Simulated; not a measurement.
**Pd: response to strain**

Aim: deform Pd (zz strain of -3 %) and compute stress, forces and field gradients with LAPW, PAW and all-electron datasets made for the crystal.

Method: DFT PBE, scalar-relativistic.

### Step 1. The starting structure

Symmetry: Fm-3m, No. 225, cubic system. The conventional cell has a = 3.890 Å, b = 3.890 Å, c = 3.890 Å, α = 90.00°, β = 90.00°, γ = 90.00°. Pd (site symmetry m-3m) is surrounded by 12 Pd at 2.75 Å.

As a file:

```xyz
1
Lattice="0.0000 1.9449 1.9449 1.9449 0.0000 1.9449 1.9449 1.9449 0.0000" Properties=species:S:1:pos:R:3 pbc="T T T"
Pd    0.0000    0.0000    0.0000
```

### Step 2. The deformed structure

Space group Fm-3m before, I4/mmm after.

### Step 3. Full-potential LAPW

The input, input.yaml:

```yaml
crystal:
  lattice:
    - [0.0, 1.9449, 1.886553]
    - [1.9449, 0.0, 1.886553]
    - [1.9449, 1.9449, 0.0]
  atoms:
    - { symbol: Pd, position: [0.0, 0.0, 0.0] }
kpoints:
  mp_grid: { grid: [18, 18, 18] }
  band_path:
    path:
      - [0.0, 0.0, 0.0]
      - [0.0, 0.5, 0.5]
      - [0.25, 0.75, 0.5]
      - [0.0, 0.5, 0.0]
      - [0.0, 0.0, 0.0]
      - [0.5, 0.5, 0.0]
      - [0.3828515251, 0.6171484749, 0.0]
      - [-0.3828515251, 0.3828515251, 0.0]
      - [0.0, 0.0, 0.0]
    npoints: 5
scf:
  occupations: { method: fermi_dirac, width: 0.05 }
hamiltonian:
  xc: pbe
  pseudopotentials: { kind: all_electron, lapw: { basis_error: 0.00025 } }
output:
  forces: true
  stress: true
  eigenvalues: true
```

Command:

```
$ dft run input.yaml --threads 1 --pin off --max-ram 3072MiB --backend cpu --events-out ev --progress --plain --runs-dir out
```

Standard output (excerpt; [...] marks lines left out):

```text
LAPW: plane waves up to 9.118 Å⁻¹, error target 2.5e-4 eV per atom; small_component_spin mean_spin; Pd in spheres of 1.355 Å, 28 of its electrons in bands, Dirac shells []
[...]
Pseudopotentials: kind: all_electron
Pseudopotential: Pd, LAPW, valence charge 28, Koelling and Harmon's equation, gaussian nucleus
Functional definition: PBE
[...]
Crystal: 1 atoms, lattice volume = 14.272 Å³
Basis set: ecut = 316.7420874011794 eV, 169 PW (Γ), exchange–correlation at level 2
Bands: 18, of which v1, the nominal top of the filled ones, is band 14 counted from 1 (13 counted from 0)
Symmetry: 16 space group operations
Space group: I4/mmm (ITA 139), of the structure as read, at distance tolerance 2.4e-5 Å
k-points: 480 of 5832
[...]
SCF iter   1: F=—  HF=-137307.515534 eV  |F-HF|=—  |Δ(HF+E_count)|=         —  Δρ=5.25e-2  dr2=2.17e-1  ethr=7.74e-4  ⟨swp⟩=2.7  Hψ=55281  notcnv=0
[...]
the basis was enlarged: its passes take 821.9 KiB over the memory plan, 1 of 1 planned eigensolver slots
[...]
SCF iter   6: F=-137306.646269 eV  HF=-137306.646269 eV  |F-HF|=2.86e-8  |Δ(HF+E_count)|=   1.42e-6  Δρ=8.94e-6  dr2=7.14e-9  ethr=5.07e-9  ⟨swp⟩=3.0  Hψ=25154  notcnv=0
[...]
NSCF: frozen V_eff on 41 k-points
SCF converged after 6 iterations
Free energy (F): -137306.646269 eV
[...]
E sigma→0 (E₀):  -137306.637708 eV
Entropy (-TS):   -0.017123 eV (-17.123 meV/atom)
Fermi energy:    22.456614 eV
[...]
--- Forces (eV/Å), atoms counted from 1 ---
  atom   1  Pd     0.00000000     0.00000000     0.00000000
[...]
--- Stress (GPa, compression-positive) ---
       13.853377       0.000000       0.000000
        0.000000      13.853377      -0.000000
        0.000000      -0.000000      15.663427
  P = ⅓ Tr σ = 14.4567 GPa (144.567 kbar)
--- Band table (eV; the first three rows and the last of 480) ---
  k-point 0: bands = ["-301.9616", "-301.9616", "-301.9497", "-301.9393", "-301.9349", "-61.7815", "-27.2611", "-27.2534", "-27.2534", "15.0444", "19.3637", "19.3637", "19.6540", "20.9993", "21.3060", "39.4829", "44.0996", "44.0996"]
[...]
```

Run time: 51 s. Hardware: 1 thread of Arm Neoverse V1, shared host; peak memory 0.72 GiB.

In short: pressure 14.46 GPa; no gap.

### Step 4. Frozen-core PAW

The input, input.yaml:

```yaml
crystal:
  lattice:
    - [0.0, 1.9449, 1.886553]
    - [1.9449, 0.0, 1.886553]
    - [1.9449, 1.9449, 0.0]
  atoms:
    - { symbol: Pd, position: [0.0, 0.0, 0.0] }
kpoints:
  mp_grid: { grid: [18, 18, 18] }
scf:
  occupations: { method: fermi_dirac, width: 0.05 }
hamiltonian:
  xc: pbe
  pseudopotentials: { kind: paw }
output:
  forces: true
  stress: true
  eigenvalues: true
  efg: { contact_densities: true }
```

Command:

```
$ dft run input.yaml --threads 1 --pin off --max-ram 3072MiB --backend cpu --events-out ev --progress --plain --runs-dir out
```

Standard output (excerpt; [...] marks lines left out):

```text
Pd: output.efg is read without spin–orbit coupling, which moves field gradients at and beside such atoms by some per cent and up to a factor of two; PAW files take it under magnetization.noncollinear and magnetization.spin_orbit
[...]
Pseudopotentials: kind: paw
Pseudopotential: Pd, paw, valence charge 18, recommended cutoff 420 eV (normal)
[... 1 set-up line as earlier in the session ...]
[...]
Crystal: 1 atoms, lattice volume = 14.272 Å³
Basis set: ecut = 420 eV, 275 PW (Γ), exchange–correlation on 40×40×40 points (8 copies of the dense FFT grid, shifted against one another)
Bands: 13, of which v1, the nominal top of the filled ones, is band 9 counted from 1 (8 counted from 0)
[... 2 set-up lines as earlier in the session ...]
k-points: 480 of 5832
[...]
SCF converged after 6 iterations
Free energy (F): -6972.815792 eV
[...]
E sigma→0 (E₀):  -6972.807236 eV
Entropy (-TS):   -0.017112 eV (-17.112 meV/atom)
Fermi energy:    20.717146 eV
[...]
--- Forces (eV/Å), atoms counted from 1 ---
  atom   1  Pd     0.00000000     0.00000000    -0.00000000
[...]
--- Stress (GPa, compression-positive) ---
       13.951499       0.000000      -0.000000
        0.000000      13.951499      -0.000000
       -0.000000      -0.000000      15.759025
  P = ⅓ Tr σ = 14.5540 GPa (145.540 kbar)
--- PAW observables at the nuclei: V_zz in 10²¹ V/m², potentials from the cell's mean, atoms counted from 1 ---
  atom   1  Pd V_zz =    +0.543141   η = 0.0000   by run symmetry: allowed
            electrostatic potential = -7256.684017 V   contact ρ = 865658.201999 e/Å³
--- Band table (eV; the first three rows and the last of 480) ---
  k-point 0: bands = ["-63.5226", "-29.0025", "-28.9940", "-28.9940", "13.3036", "17.6236", "17.6236", "17.9142", "19.2592", "19.5655", "37.7515", "42.3631", "42.3631"]
[...]
```

It took 6 s on 1 thread of Arm Neoverse V1, shared host; peak memory 0.38 GiB.

Result: pressure 14.55 GPa; no gap; Vzz Pd 0.54 (η = 0.00) (10²¹ V/m²).

### Step 5. All-electron PAW on datasets made for the crystal

input.yaml, as its differences from that of step 4:

```diff
@@ -13,3 +13,3 @@
   xc: pbe
-  pseudopotentials: { kind: paw }
+  pseudopotentials: { kind: all_electron, datasets: crystal }
 output:
```

Command:

```
$ dft run input.yaml --threads 1 --pin off --max-ram 3072MiB --backend cpu --events-out ev --progress --plain --runs-dir out
```

Standard output (excerpt; [...] marks lines left out):

```text
[...]
Pd: output.efg is read without spin–orbit coupling, which moves field gradients at and beside such atoms by some per cent and up to a factor of two; PAW files take it under magnetization.noncollinear and magnetization.spin_orbit
[...]
[... 1 set-up line as earlier in the session ...]
Pseudopotential: Pd, paw, valence charge 18, recommended cutoff 280 eV (normal), Koelling and Harmon's equation, gaussian nucleus
[... 1 set-up line as earlier in the session ...]
[...]
Crystal: 1 atoms, lattice volume = 14.272 Å³
Basis set: ecut = 280 eV, 161 PW (Γ), exchange–correlation on 30×30×32 points (8 copies of the dense FFT grid, shifted against one another)
Bands: 9, of which v1, the nominal top of the filled ones, is band 5 counted from 1 (4 counted from 0)
[... 2 set-up lines as earlier in the session ...]
k-points: 480 of 5832
[...]
Fermi energy:    22.456709 eV
[...]
  The terms above E_closure are by the made datasets' own strengths, without shells solved beside the bands.
--- Forces (eV/Å), atoms counted from 1 ---
  atom   1  Pd     0.00000000    -0.00000000    -0.00000000
[...]
--- Stress (GPa, compression-positive) ---
       13.856723       0.000000      -0.000000
        0.000000      13.856723      -0.000000
       -0.000000      -0.000000      15.668375
  P = ⅓ Tr σ = 14.4606 GPa (144.606 kbar)
  It holds what live shells' own plane waves past their cutoff add
--- PAW observables at the nuclei: V_zz in 10²¹ V/m², potentials from the cell's mean, atoms counted from 1 ---
  atom   1  Pd V_zz =    +0.558539   η = 0.0000   by run symmetry: allowed
            electrostatic potential = -7256.729955 V   contact ρ = 865668.066913 e/Å³
--- Band table (eV; the first three rows and the last of 480) ---
  k-point 0: bands = ["15.0444", "19.3638", "19.3638", "19.6542", "20.9995", "21.3060", "39.4827"]
[...]
```

Wall time 20 s (1 thread of Arm Neoverse V1, shared host); peak memory 0.53 GiB.

Read from it: pressure 14.46 GPa; no gap; Vzz Pd 0.56 (η = 0.00) (10²¹ V/m²).

### Step 6. Side by side

Stress (GPa, compression positive):

```csv
method,xx,yy,zz,yz,xz,xy
LAPW,13.85,13.85,15.66,0.00,0.00,0.00
PAW,13.95,13.95,15.76,0.00,0.00,0.00
crystal datasets,13.86,13.86,15.67,0.00,0.00,0.00
```

| method | pressure (GPa) | Vzz Pd (10²¹ V/m²) | SCF cycles, all passes |
| --- | --- | --- | --- |
| LAPW | 14.46 | – | 6 |
| PAW | 14.55 | 0.54 | 6 |
| crystal datasets | 14.46 | 0.56 | 8 |

### Step 7. Results

```
                                 quantity                                              value
                                 pressure  LAPW 14.46, PAW 14.55, crystal datasets 14.46 GPa
largest shear or deviatoric stress (LAPW)                                           1.21 GPa
```

**Reading.** The largest part of the stress beyond the pressure is 1.21 GPa in size, in the zz component. No run of the undeformed cell stands beside it, so the pressure holds what the given cell had before the change. PAW: stress within 0.10 GPa of LAPW. Crystal datasets: stress within 0.01 GPa of LAPW.
